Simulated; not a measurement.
# YSe2: a trial structure relaxed, part 2 of 3

Where does YSe2 go from the start given, structure listed in a database for this formula (Immm, No. 71)?

DFT PBE, scalar-relativistic, plane waves, PAW. Earlier steps stand in the parts before.

## (3) Relaxing cell and atoms

input.yaml

```yaml
crystal:
  lattice:
    - [-2.03971088, 2.83636136, 6.68199423]
    - [2.03971088, -2.83636136, 6.68199423]
    - [2.03971088, 2.83636136, -6.68199423]
  atoms:
    - { symbol: "Y", position: [0.84919081, 0.84919081, 0.0] }
    - { symbol: "Y", position: [0.15080919, 0.15080919, 0.0] }
    - { symbol: Se, position: [0.70660587, 0.20660587, 0.5] }
    - { symbol: Se, position: [0.29339413, 0.79339413, 0.5] }
    - { symbol: Se, position: [0.78921839, 0.5, 0.28921839] }
    - { symbol: Se, position: [0.21078161, 0.5, 0.71078161] }
basis:
  ecutwfc: 420
kpoints:
  mp_grid: { grid: [10, 10, 10] }
hamiltonian:
  xc: pbe
scf:
  occupations: { method: gaussian, width: 0.01 }
output:
  forces: true
  stress: true
  eigenvalues: true
relax:
  adjacent_minimum: "off"
  f_tol: 0.01
  max_steps: 80
  cell: { stress_tol: 0.05 }
```

On the command line:

```sh
$ dft run input.yaml --threads 1 --pin off --max-ram 2560MiB --backend cpu --events-out ev --progress --plain --runs-dir out
```

The log of the run:

```text
Warning: RAYON_NUM_THREADS=1 ignored (pool sized by the plan → 1); use --threads N
basis.fft_grid_basis auto: the FFT boxes are laid along the combinations [[1, 0, 1], [0, 1, 1], [0, 0, 1]] of the cell's own vectors, 5.673, 4.079 and 7.540 Å long. The dense box has 40×30×54 points. Along the cell's own vectors, as sized, it would have 54×54×54, 2.43 times as many. Of the 8 symmetry operations that the crystal satisfies within crystal.symmetry.tolerance (time reversal apart; of a slab, those that keep its plane) the dense box along the cell's own vectors carries 8, and the one as laid loses 6 of those. basis.fft_grid_basis: typed keeps the cell's own vectors: state it where this run's energies or levels are differenced outside the engine with another run's, or held beside a run that keeps those vectors.
Engine: dft, aarch64-unknown-linux-gnu
Pseudopotentials: kind: paw
Pseudopotential: Y, paw, valence charge 11, recommended cutoff 420 eV (normal), Y.paw
Pseudopotential: Se, paw, valence charge 16, recommended cutoff 420 eV (normal), Se.paw
Functional definition: PBE
  parameter kappa = 0.804
  parameter beta = 0.06672455060314922
  exchange = pbe_x(kappa = kappa, mu = beta*pi^2/3)
  correlation = pbe_c(beta = beta)
Crystal: 6 atoms, lattice volume = 154.631 Å³
Basis set: ecut = 420 eV, 3029 PW (Γ), FFT grids on a1+a3, a2+a3, a3, exchange–correlation on 80×60×108 points (8 copies of the dense FFT grid, shifted against one another)
Bands: 52, of which v1, the nominal top of the filled ones, is band 43 counted from 1 (42 counted from 0)
Symmetry: 8 space group operations
Space group: Immm (ITA 71), of the structure as read, at distance tolerance 5.4e-5 Å
k-points: 171 of 1000
Non-local potential: Y, projectors of the file, l = 0: 3, l = 1: 2, l = 2: 2, l = 3: 1
Non-local potential: Se, projectors of the file, l = 0: 2, l = 1: 2, l = 2: 3, l = 3: 1
PAW form: soft (Blöchl's): semilocal exchange-correlation on the pseudo side does not see the compensation charge
PAW one-centre angular grid: Y, 590 points (default); XC on 64 Gauss nodes
PAW one-centre angular grid: Se, 590 points (default); XC on 64 Gauss nodes
Initial density: superposition of atomic densities (neutral atoms: chi_scale 0, normalization atom), corrected by the library's trained network
Initial wavefunctions: pseudopotential atomic-orbital guess
Functional: x = pbe(κ = 0.804, μ = 0.2195149727645171), c = pbe(β = 0.06672455060314922)
SCF iter   1: F=—  HF=-29583.017750 eV  |F-HF|=—  |Δ(HF+E_count)|=         —  Δρ=2.37e-3  dr2=2.17e-2  ethr=1.77e-3  ⟨swp⟩=6.1  Hψ=31940  notcnv=0
preconditioner: auto → Resta (q_TF=auto, 2.474 Å⁻¹)  ε∞=4.7  [insulator: Δε(μ)=0.386 eV  Ē_g=8.456 eV  σ=0.010 eV  W_gap=1.00  n_scr=38 (ndim 8)  ℏωp=16.4 eV  f_vac=0.024  D(μ)=0.00/eV (n_scr^D=0)  ε∞_Penn≈4.7]
SCF iter   2: F=—  HF=-29583.014475 eV  |F-HF|=—  |Δ(HF+E_count)|=   3.27e-3  Δρ=1.27e-3  dr2=5.29e-3  ethr=2.53e-5  ⟨swp⟩=2.1  Hψ=12347  notcnv=0  defer=569
SCF iter   3: F=—  HF=-29583.014173 eV  |F-HF|=—  |Δ(HF+E_count)|=   3.02e-4  Δρ=3.63e-4  dr2=3.64e-4  ethr=6.15e-6  ⟨swp⟩=2.9  Hψ=12487  notcnv=0  defer=569
SCF iter   4: F=—  HF=-29583.014119 eV  |F-HF|=—  |Δ(HF+E_count)|=   5.36e-5  Δρ=1.53e-4  dr2=5.27e-5  ethr=4.24e-7  ⟨swp⟩=2.0  Hψ=15975  notcnv=0  defer=569
SCF iter   5: F=—  HF=-29583.014115 eV  |F-HF|=—  |Δ(HF+E_count)|=   4.27e-6  Δρ=5.18e-5  dr2=5.41e-6  ethr=6.13e-8  ⟨swp⟩=3.0  Hψ=15717  notcnv=0  defer=569
SCF iter   6: F=—  HF=-29583.014117 eV  |F-HF|=—  |Δ(HF+E_count)|=   2.36e-6  Δρ=1.38e-5  dr2=3.24e-7  ethr=6.29e-9  ⟨swp⟩=2.0  Hψ=10900  notcnv=0  defer=569
SCF iter   7: F=-29583.014118 eV  HF=-29583.014118 eV  |F-HF|=6.11e-9  |Δ(HF+E_count)|=   2.19e-7  Δρ=4.48e-6  dr2=4.61e-8  ethr=1.16e-10  ⟨swp⟩=9.1  Hψ=38596  notcnv=0
SCF 1 converged in 7 iterations: F = -29583.014118 eV  dr2 = 4.61e-8
relax step   1: F+E_penalty+E_count = -29583.01411771 eV  Δ(F+E_penalty+E_count) = +0.000e0 eV  max|allowed force component| = 2.354e-1 eV/Å  Δτ_max = 0.0000 Å  P = +0.668 GPa  Ω = 154.631 Å³  (7 SCF iters, dr2 threshold 1.00e-7 eV, accepted)
Crystal: 6 atoms, lattice volume = 156.836 Å³
Basis set: ecut = 420 eV, 3077 PW (Γ), FFT grids on a1+a3, a2+a3, a3, exchange–correlation on 80×60×108 points (8 copies of the dense FFT grid, shifted against one another)
Initial density: handed on by an earlier stage of this run
Initial wavefunctions: those handed on with the density
iter 1 solved again at ethr=5.17e-6 eV; its pass at ethr=3.10e-3 eV (dr2=4.45e-3 eV) is discarded
SCF iter   1: F=—  HF=-29583.017623 eV  |F-HF|=—  |Δ(HF+E_count)|=         —  Δρ=1.06e-3  dr2=4.54e-3  ethr=5.17e-6  ⟨swp⟩=3.2  Hψ=37833  notcnv=0  defer=1
preconditioner: auto → Resta (q_TF=auto, 2.468 Å⁻¹)  ε∞=4.8  [insulator: Δε(μ)=0.128 eV  Ē_g=8.382 eV  σ=0.010 eV  W_gap=1.00  n_scr=38 (ndim 8)  ℏωp=16.2 eV  f_vac=0.025  D(μ)=0.00/eV (n_scr^D=0)  ε∞_Penn≈4.8]
SCF iter   2: F=—  HF=-29583.016583 eV  |F-HF|=—  |Δ(HF+E_count)|=   1.04e-3  Δρ=5.24e-4  dr2=1.06e-3  ethr=5.17e-6  ⟨swp⟩=2.4  Hψ=12137  notcnv=0
SCF iter   3: F=—  HF=-29583.016307 eV  |F-HF|=—  |Δ(HF+E_count)|=   2.75e-4  Δρ=1.33e-4  dr2=4.58e-5  ethr=1.23e-6  ⟨swp⟩=2.2  Hψ=13845  notcnv=0
SCF iter   4: F=—  HF=-29583.016306 eV  |F-HF|=—  |Δ(HF+E_count)|=   1.01e-6  Δρ=4.67e-5  dr2=5.74e-6  ethr=5.32e-8  ⟨swp⟩=2.0  Hψ=16235  notcnv=0
SCF iter   5: F=—  HF=-29583.016305 eV  |F-HF|=—  |Δ(HF+E_count)|=   1.66e-6  Δρ=2.15e-5  dr2=7.32e-7  ethr=6.68e-9  ⟨swp⟩=2.0  Hψ=16245  notcnv=0
SCF iter   6: F=-29583.016306 eV  HF=-29583.016306 eV  |F-HF|=7.50e-8  |Δ(HF+E_count)|=   9.78e-7  Δρ=4.23e-6  dr2=4.30e-8  ethr=6.98e-10  ⟨swp⟩=5.8  Hψ=33332  notcnv=0
SCF 2 converged in 6 iterations: F = -29583.016306 eV  dr2 = 4.30e-8
relax step   2: F+E_penalty+E_count = -29583.01630569 eV  Δ(F+E_penalty+E_count) = -2.188e-3 eV  max|allowed force component| = 1.080e-1 eV/Å  Δτ_max = 0.0110 Å  P = -0.490 GPa  Ω = 156.836 Å³  energy of the carried Pulay correction = -8.896e-5 eV  (6 SCF iters, dr2 threshold 6.00e-7 eV, accepted)
Crystal: 6 atoms, lattice volume = 155.692 Å³
Basis set: ecut = 420 eV, 3069 PW (Γ), FFT grids on a1+a3, a2+a3, a3, exchange–correlation on 80×60×108 points (8 copies of the dense FFT grid, shifted against one another)
iter 1 solved again at ethr=2.20e-6 eV; its pass at ethr=3.10e-3 eV (dr2=1.89e-3 eV) is discarded
SCF iter   1: F=—  HF=-29583.019303 eV  |F-HF|=—  |Δ(HF+E_count)|=         —  Δρ=7.76e-4  dr2=1.99e-3  ethr=2.20e-6  ⟨swp⟩=2.9  Hψ=37439  notcnv=0
preconditioner: auto → Resta (q_TF=auto, 2.471 Å⁻¹)  ε∞=4.8  [insulator: Δε(μ)=0.204 eV  Ē_g=8.387 eV  σ=0.010 eV  W_gap=1.00  n_scr=38 (ndim 8)  ℏωp=16.3 eV  f_vac=0.023  D(μ)=0.00/eV (n_scr^D=0)  ε∞_Penn≈4.8]
SCF iter   2: F=—  HF=-29583.018843 eV  |F-HF|=—  |Δ(HF+E_count)|=   4.60e-4  Δρ=3.52e-4  dr2=3.85e-4  ethr=2.20e-6  ⟨swp⟩=2.0  Hψ=12035  notcnv=0
SCF iter   3: F=—  HF=-29583.018746 eV  |F-HF|=—  |Δ(HF+E_count)|=   9.67e-5  Δρ=7.96e-5  dr2=1.31e-5  ethr=4.47e-7  ⟨swp⟩=2.0  Hψ=13625  notcnv=0
SCF iter   4: F=—  HF=-29583.018747 eV  |F-HF|=—  |Δ(HF+E_count)|=   8.76e-7  Δρ=3.01e-5  dr2=2.17e-6  ethr=1.52e-8  ⟨swp⟩=2.0  Hψ=16238  notcnv=0
SCF iter   5: F=-29583.018747 eV  HF=-29583.018747 eV  |F-HF|=2.24e-7  |Δ(HF+E_count)|=   1.24e-7  Δρ=1.08e-5  dr2=2.48e-7  ethr=6.98e-10  ⟨swp⟩=5.9  Hψ=38246  notcnv=0
SCF 3 converged in 5 iterations: F = -29583.018747 eV  dr2 = 2.48e-7
relax step   3: F+E_penalty+E_count = -29583.01874719 eV  Δ(F+E_penalty+E_count) = -2.441e-3 eV  max|allowed force component| = 2.298e-2 eV/Å  Δτ_max = 0.0098 Å  P = -0.020 GPa  Ω = 155.692 Å³  energy of the carried Pulay correction = -4.307e-5 eV  (5 SCF iters, dr2 threshold 6.00e-7 eV, accepted)
Crystal: 6 atoms, lattice volume = 155.636 Å³
iter 1 solved again at ethr=3.57e-7 eV; its pass at ethr=3.10e-3 eV (dr2=3.07e-4 eV) is discarded
SCF iter   1: F=—  HF=-29583.018945 eV  |F-HF|=—  |Δ(HF+E_count)|=         —  Δρ=4.76e-4  dr2=2.99e-4  ethr=3.57e-7  ⟨swp⟩=2.8  Hψ=36624  notcnv=0
preconditioner: auto → Resta (q_TF=auto, 2.471 Å⁻¹)  ε∞=4.8  [insulator: Δε(μ)=0.154 eV  Ē_g=8.398 eV  σ=0.010 eV  W_gap=1.00  n_scr=38 (ndim 8)  ℏωp=16.3 eV  f_vac=0.024  D(μ)=0.00/eV (n_scr^D=0)  ε∞_Penn≈4.8]
SCF iter   2: F=—  HF=-29583.018874 eV  |F-HF|=—  |Δ(HF+E_count)|=   7.15e-5  Δρ=2.27e-4  dr2=5.79e-5  ethr=3.48e-7  ⟨swp⟩=2.0  Hψ=10667  notcnv=0
SCF iter   3: F=—  HF=-29583.018859 eV  |F-HF|=—  |Δ(HF+E_count)|=   1.49e-5  Δρ=4.06e-5  dr2=2.91e-6  ethr=6.74e-8  ⟨swp⟩=2.0  Hψ=14534  notcnv=0
SCF iter   4: F=—  HF=-29583.018859 eV  |F-HF|=—  |Δ(HF+E_count)|=   2.66e-7  Δρ=1.46e-5  dr2=4.29e-7  ethr=3.38e-9  ⟨swp⟩=2.0  Hψ=14535  notcnv=0
SCF iter   5: F=-29583.018859 eV  HF=-29583.018859 eV  |F-HF|=2.29e-8  |Δ(HF+E_count)|=   1.01e-7  Δρ=4.28e-6  dr2=2.50e-8  ethr=3.84e-11  ⟨swp⟩=3.5  Hψ=39046  notcnv=0
SCF 4 converged in 5 iterations: F = -29583.018859 eV  dr2 = 2.50e-8
relax step   4: F+E_penalty+E_count = -29583.01885910 eV  Δ(F+E_penalty+E_count) = -1.119e-4 eV  max|allowed force component| = 1.382e-2 eV/Å  Δτ_max = 0.0087 Å  P = +0.048 GPa  Ω = 155.636 Å³  energy of the carried Pulay correction = -4.079e-5 eV  (5 SCF iters, dr2 threshold 3.30e-8 eV, accepted)
Crystal: 6 atoms, lattice volume = 155.723 Å³
iter 1 solved again at ethr=4.63e-8 eV; its pass at ethr=3.10e-3 eV (dr2=3.98e-5 eV) is discarded
SCF iter   1: F=—  HF=-29583.018927 eV  |F-HF|=—  |Δ(HF+E_count)|=         —  Δρ=1.55e-4  dr2=3.83e-5  ethr=4.63e-8  ⟨swp⟩=2.9  Hψ=35173  notcnv=0  defer=1
preconditioner: auto → Resta (q_TF=auto, 2.471 Å⁻¹)  ε∞=4.8  [insulator: Δε(μ)=0.169 eV  Ē_g=8.400 eV  σ=0.010 eV  W_gap=1.00  n_scr=38 (ndim 8)  ℏωp=16.3 eV  f_vac=0.024  D(μ)=0.00/eV (n_scr^D=0)  ε∞_Penn≈4.8]
SCF iter   2: F=—  HF=-29583.018916 eV  |F-HF|=—  |Δ(HF+E_count)|=   1.06e-5  Δρ=7.41e-5  dr2=7.30e-6  ethr=4.46e-8  ⟨swp⟩=2.0  Hψ=10625  notcnv=0
SCF iter   3: F=—  HF=-29583.018913 eV  |F-HF|=—  |Δ(HF+E_count)|=   2.87e-6  Δρ=1.50e-5  dr2=4.10e-7  ethr=8.48e-9  ⟨swp⟩=2.0  Hψ=14510  notcnv=0
SCF iter   4: F=—  HF=-29583.018913 eV  |F-HF|=—  |Δ(HF+E_count)|=   3.84e-8  Δρ=5.51e-6  dr2=6.28e-8  ethr=4.76e-10  ⟨swp⟩=2.0  Hψ=16245  notcnv=0
SCF iter   5: F=-29583.018913 eV  HF=-29583.018913 eV  |F-HF|=3.47e-9  |Δ(HF+E_count)|=   3.27e-9  Δρ=1.73e-6  dr2=3.99e-9  ethr=1.99e-11  ⟨swp⟩=5.3  Hψ=34175  notcnv=0
SCF 5 converged in 5 iterations: F = -29583.018913 eV  dr2 = 3.99e-9
relax step   5: F+E_penalty+E_count = -29583.01891329 eV  Δ(F+E_penalty+E_count) = -5.419e-5 eV  max|allowed force component| = 7.251e-4 eV/Å  Δτ_max = 0.0028 Å  P = +0.001 GPa  Ω = 155.723 Å³  energy of the carried Pulay correction = -4.430e-5 eV  (5 SCF iters, dr2 threshold 1.71e-8 eV, accepted)
Initial wavefunctions: pseudopotential atomic-orbital guess (no wavefunctions were taken with the density)
iter 1 solved again at ethr=3.70e-8 eV; its pass at ethr=3.10e-3 eV (dr2=3.18e-5 eV) is discarded
SCF iter   1: F=—  HF=-29583.017115 eV  |F-HF|=—  |Δ(HF+E_count)|=         —  Δρ=2.71e-4  dr2=2.45e-6  ethr=3.70e-8  ⟨swp⟩=3.2  Hψ=56760  notcnv=0
preconditioner: auto → Resta (q_TF=auto, 2.471 Å⁻¹)  ε∞=4.8  [insulator: Δε(μ)=0.169 eV  Ē_g=8.398 eV  σ=0.010 eV  W_gap=1.00  n_scr=38 (ndim 8)  ℏωp=16.3 eV  f_vac=0.024  D(μ)=0.00/eV (n_scr^D=0)  ε∞_Penn≈4.8]
SCF iter   2: F=—  HF=-29583.018485 eV  |F-HF|=—  |Δ(HF+E_count)|=   1.37e-3  Δρ=1.37e-4  dr2=6.04e-7  ethr=2.85e-9  ⟨swp⟩=2.0  Hψ=11147  notcnv=0
SCF iter   3: F=—  HF=-29583.018958 eV  |F-HF|=—  |Δ(HF+E_count)|=   4.72e-4  Δρ=4.74e-6  dr2=5.12e-9  ethr=7.02e-10  ⟨swp⟩=2.0  Hψ=11347  notcnv=0
SCF iter   4: F=—  HF=-29583.018958 eV  |F-HF|=—  |Δ(HF+E_count)|=   5.15e-7  Δρ=8.32e-7  dr2=1.40e-9  ethr=5.95e-12  ⟨swp⟩=2.0  Hψ=16245  notcnv=0
SCF iter   5: F=—  HF=-29583.018958 eV  |F-HF|=—  |Δ(HF+E_count)|=   5.97e-9  Δρ=3.74e-7  dr2=4.71e-10  ethr=1.63e-12  ⟨swp⟩=2.0  Hψ=16225  notcnv=0
SCF iter   6: F=-29583.018958 eV  HF=-29583.018958 eV  |F-HF|=2.55e-11  |Δ(HF+E_count)|=  5.75e-10  Δρ=8.94e-8  dr2=2.81e-11  ethr=1.00e-12  ⟨swp⟩=3.0  Hψ=34614  notcnv=0
SCF 6 converged in 6 iterations: F = -29583.018958 eV  dr2 = 2.81e-11
relax step   6: F+E_penalty+E_count = -29583.01895807 eV  Δ(F+E_penalty+E_count) = -4.478e-5 eV  max|allowed force component| = 7.369e-4 eV/Å  Δτ_max = 0.0000 Å  P = +0.001 GPa  Ω = 155.723 Å³  stress off target by 5.01e-3 GPa  SCF on the basis re-selected at this cell (its energy is not comparable with the rows above)  (6 SCF iters)
basis re-selected at this cell: Δ(F+E_penalty+E_count) = -4.478e-5 eV, ΔP = -0.000 GPa vs the last step (what re-selecting the basis moved, of the pressure what is left beyond the Pulay correction that the steps carried, after the strain that the cell walked since its last selection, with what the two solves' SCF thresholds leave and, on support functions, any second-order correction that the steps lacked; it is no measure of the basis error at this ecutwfc). This SCF's stress stands 5.01e-3 GPa from its target on what of the cell is left free (relax.cell.stress_tol is 5.00e-2 GPa) and its largest allowed force component is 7.37e-4 eV/Å (relax.f_tol is 1.00e-2 eV/Å): within both
SCF converged after 6 iterations
Free energy (F): -29583.018958 eV
Harris-Foulkes:  -29583.018958 eV  (|F-HF|=2.55e-11)
Internal energy: -29583.018958 eV  (E = F + TS)
E sigma→0 (E₀):  -29583.018958 eV
Fermi energy:    8.926055 eV
--- Per-component energies (eV) ---
  E_band       = -1715.598429
  E_kinetic    = 1085.359331
  E_local      = -11078.084110  (includes V_loc(G=0)·N_el)
  E_nonlocal   = -2284.976348
  E_hartree    = 5292.987327
  E_xc         = -766.772066
  E_vxc        = -795.170176  (∫ρ·V_xc dr)
  E_paw        = -13294.766646  (= ΣΔE_a)
  E_vpaw       = 771.300411  (= ΣTr[D̂ρ^β])
  E_aug_tail   = -0.002384  (compensation charges beyond the density's cutoff)
  E_ewald      = -8536.764063
  E_smearing   = -0.000000  (= −TS)
  E_closure    = -0.000000  (closes the sum)
  Σ components = -29583.018958   (vs F -29583.018958, Δ=0.00e0)
--- Forces (eV/Å), atoms counted from 1 ---
  atom   1  Y      0.00000000     0.00000000    -0.00073693
  atom   2  Y      0.00000000     0.00000000     0.00073693
  atom   3  Se     0.00000000     0.00000000     0.00070104
  atom   4  Se     0.00000000     0.00000000    -0.00070104
  atom   5  Se     0.00000000     0.00025462     0.00000000
  atom   6  Se     0.00000000    -0.00025462     0.00000000
  max |Σ_I F_I| component: 1.08e-19 eV/Å
--- Stress (GPa, compression-positive) ---
       -0.002330       0.000000       0.000000
        0.000000       0.005005       0.000000
        0.000000       0.000000      -0.000110
  P = ⅓ Tr σ = 0.0009 GPa (0.009 kbar)
--- Band table (eV; the first three rows and the last of 171) ---
  k-point 0: bands = ["-39.1689", "-39.0974", "-39.0703", "-39.0603", "-39.0487", "-39.0388", "-38.8354", "-38.8333", "-38.8326", "-38.8305", "-37.4769", "-37.4766", "-37.4734", "-37.4733", "-37.4635", "-37.4634", "-37.4607", "-37.4598", "-37.4563", "-37.4560", "-33.6780", "-33.6710", "-13.7921", "-13.6771", "-13.6426", "-13.6338", "-13.6272", "-13.6152", "-5.7128", "-3.2190", "-2.6144", "-2.5275", "3.4353", "4.0681", "5.4613", "5.5217", "6.9823", "6.9832", "7.6194", "7.9818", "8.0901", "8.5418", "8.6477", "10.1222", "11.3073", "11.5800", "11.9617", "12.1553", "12.1756", "12.5232", "12.7252", "12.7315"]
  k-point 1: bands = ["-39.1687", "-39.0976", "-39.0703", "-39.0603", "-39.0488", "-39.0388", "-38.8354", "-38.8333", "-38.8326", "-38.8305", "-37.4769", "-37.4766", "-37.4734", "-37.4733", "-37.4635", "-37.4634", "-37.4607", "-37.4598", "-37.4563", "-37.4560", "-33.6773", "-33.6708", "-13.7869", "-13.6788", "-13.6452", "-13.6407", "-13.6375", "-13.6159", "-5.6725", "-3.1891", "-2.6215", "-2.5653", "3.6067", "4.1523", "5.3994", "5.5351", "6.8089", "6.9478", "7.5203", "7.7205", "8.0425", "8.2101", "8.4495", "10.3787", "11.3208", "11.3844", "12.0563", "12.0680", "12.2813", "12.5673", "12.6523", "12.9385"]
  k-point 2: bands = ["-39.1682", "-39.0981", "-39.0702", "-39.0602", "-39.0489", "-39.0389", "-38.8354", "-38.8333", "-38.8326", "-38.8305", "-37.4768", "-37.4766", "-37.4734", "-37.4733", "-37.4636", "-37.4635", "-37.4606", "-37.4599", "-37.4562", "-37.4560", "-33.6756", "-33.6701", "-13.7732", "-13.6806", "-13.6760", "-13.6727", "-13.6292", "-13.6175", "-5.5698", "-3.1046", "-2.6528", "-2.6401", "4.0744", "4.4042", "5.0905", "5.5854", "6.5406", "6.5693", "7.1504", "7.4847", "7.6793", "7.9676", "8.0615", "10.8144", "10.9160", "11.5783", "11.6514", "11.8464", "12.7322", "12.8919", "13.0418", "13.1491"]
  k-point 170: bands = ["-39.1689", "-39.0974", "-39.0703", "-39.0603", "-39.0487", "-39.0388", "-38.8354", "-38.8333", "-38.8326", "-38.8305", "-37.4769", "-37.4766", "-37.4734", "-37.4733", "-37.4635", "-37.4634", "-37.4607", "-37.4598", "-37.4563", "-37.4560", "-33.6752", "-33.6738", "-13.7507", "-13.7202", "-13.6512", "-13.6421", "-13.6188", "-13.6065", "-5.6603", "-3.3286", "-2.6284", "-2.5260", "3.5794", "4.9445", "5.5449", "5.6029", "6.3919", "6.6615", "7.0287", "7.2865", "8.1049", "8.1401", "8.8420", "9.6927", "11.2754", "11.7628", "11.8863", "12.6350", "12.6911", "12.8887", "13.0234", "13.2040"]
--- Relaxed structure (5 steps of the walk, 5 accepted, 1 SCFs on fresh bases) ---
  F+E_penalty+E_count = -29583.01895807 eV   max|allowed force component| = 7.369e-4 eV/Å   (the final SCF, on the basis selected at the relaxed cell)
  cell:  # Å, volume = 155.7227 Å³
    - [-2.043055125560458, 2.850280939711954, 6.685351487216972]
    - [2.043055125560458, -2.850280939711954, 6.685351487216972]
    - [2.043055125560458, 2.850280939711954, -6.685351487216972]
  atoms:
    - { symbol: Y, position: [0.8494968256147755, 0.8494968256147755, 3.1854256060115683e-20] }
    - { symbol: Y, position: [0.15050317438522434, 0.15050317438522434, 3.1854256060116345e-20] }
    - { symbol: Se, position: [0.7062478033923444, 0.20624780339234444, 0.49999999999999994] }
    - { symbol: Se, position: [0.2937521966076554, 0.7937521966076555, 0.5000000000000001] }
    - { symbol: Se, position: [0.7883933132293152, 0.4999999999999999, 0.28839331322931516] }
    - { symbol: Se, position: [0.2116066867706848, 0.4999999999999999, 0.7116066867706847] }
```

Wall time 8.1 min (1 thread of Arm Neoverse V1, shared host); peak memory 1.1 GiB.

Relaxation path:

| step | E - E(step 1) (eV/cell) | largest force component (eV/Å) | pressure (GPa) | volume (Å³) |
| --- | --- | --- | --- | --- |
| 1 | 0.0000 | 0.2354 | 0.67 | 154.63 |
| 2 | -0.0022 | 0.1080 | -0.49 | 156.84 |
| 3 | -0.0046 | 0.0230 | -0.02 | 155.69 |
| 4 | -0.0047 | 0.0138 | 0.05 | 155.64 |
| 5 | -0.0048 | 0.0007 | 0.00 | 155.72 |
| 6 | -0.0048 | 0.0007 | 0.00 | 155.72 |

Step 1 is the start. Step 6 repeats the geometry before it on a plane-wave basis chosen anew for that cell, so its energy need not be comparable with the rows above.

Lengths and angles in the start's conventional setting:

|  | before | after | change |
| --- | --- | --- | --- |
| a (Å) | 4.079 | 4.086 | +0.2 % |
| b (Å) | 5.673 | 5.701 | +0.5 % |
| c (Å) | 13.364 | 13.371 | +0.1 % |
| volume (Å³/atom) | 25.77 | 25.95 | +0.7 % |
| shortest distance (Å) | 2.391 | 2.413 | +0.9 % |
| space group (0.01 Å) | Immm | Immm | same |

Forces and stress were held to the start's 8 operations: a distortion of lower symmetry was not tested.

(Continued in part 3 of 3.)
